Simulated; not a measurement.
**The first electron to leave Au**

Aim: remove one electron from each of the outer sub-shells of Au ([Xe] 4f14 5d10 6s1) in turn, let the ion relax, and find the cheapest removal. The parent's configuration is the lowest that an earlier search found at this level.

Method: scalar-relativistic Kohn-Sham, LDA (Slater exchange, Perdew-Wang correlation), spin-polarised, spherical densities, finite nucleus; open shells are filled with parallel spins first. Code: a radial shooting solver on a logarithmic mesh, Libxc functionals.

3 further runs of the same task are left out: 3 set aside as unsound or not needed.

**1. The system**

- element: gold (Z = 79)
- charge: 0
- electrons: 79
- configuration: [Xe] 4f14 5d10 6s1
- nuclear rms radius: 5.4371 fm

Outer shells as boxes (Hund's rule):

Au
```
[Xe] core
4f [↑↓][↑↓][↑↓][↑↓][↑↓][↑↓][↑↓]
5d [↑↓][↑↓][↑↓][↑↓][↑↓]
6s [↑ ]
```

**2. The parent, Au**

Settings of this run:

```text
Z 79
configuration [Xe] 4f14 5d10 6s1
relativity scalar-relativistic
functional lda,pw
spin polarised
nucleus finite rms 5.4371 fm
c 137.035999084
```

**3. Remove 6s: [Xe] 4f14 5d10**

Settings of this run:

```text
Z 79
configuration [Xe] 4f14 5d10
relativity scalar-relativistic
functional lda,pw
spin polarised
nucleus finite rms 5.4371 fm
c 137.035999084
```

**4. Remove 5d: [Xe] 4f14 5d9 6s1**

Settings of this run:

```text
Z 79
configuration [Xe] 4f14 5d9 6s1
relativity scalar-relativistic
functional lda,pw
spin polarised
nucleus finite rms 5.4371 fm
c 137.035999084
```

**5. Remove 5p: [Kr] 4d10 4f14 5s2 5p5 5d10 6s1**

Settings of this run:

```text
Z 79
configuration [Kr] 4d10 4f14 5s2 5p5 5d10 6s1
relativity scalar-relativistic
functional lda,pw
spin polarised
nucleus finite rms 5.4371 fm
c 137.035999084
```

**6. Remove 4f: [Xe] 4f13 5d10 6s1**

Settings of this run:

```text
Z 79
configuration [Xe] 4f13 5d10 6s1
relativity scalar-relativistic
functional lda,pw
spin polarised
nucleus finite rms 5.4371 fm
c 137.035999084
```

**7. Ion rearranged (move 5d to 6p after a removal): [Xe] 4f14 5d9 6p1**

Settings of this run:

```text
Z 79
configuration [Xe] 4f14 5d9 6p1
relativity scalar-relativistic
functional lda,pw
spin polarised
nucleus finite rms 5.4371 fm
c 137.035999084
```

What does the calculation give? Wanted: for each run, case; final configuration; Δ-SCF; −ε of the level emptied.

The runs gave:

| case | final configuration | Δ-SCF (eV) | −ε of the level emptied (eV) |
| --- | --- | --- | --- |
| remove 6s | [Xe] 4f14 5d10 | 9.905 | 6.332 |
| remove 5d | [Xe] 4f14 5d9 6s1 | 12.059 | 6.962 |
| ion rearranged (move 5d to 6p after a removal) | [Xe] 4f14 5d9 6p1 | 19.340 | - |
| remove 5p | [Kr] 4d10 4f14 5s2 5p5 5d10 6s1 | 66.130 | 60.014 |
| remove 4f | [Xe] 4f13 5d10 6s1 | 92.789 | 81.554 |

What this shows: Removal from 6s costs least (9.905 eV), ahead of 5d (12.059 eV). 6s is also the highest occupied level of the parent. NIST lists 9.226 eV (measured), between the same two configurations. 

**Sources of the measured values.**

From NIST: ionisation energy of Au 9.22555 eV.

Cost: 6 timed runs behind this took 0.25 to 3.5 s of wall time each (median 0.27 s), on one thread (processor not recorded).
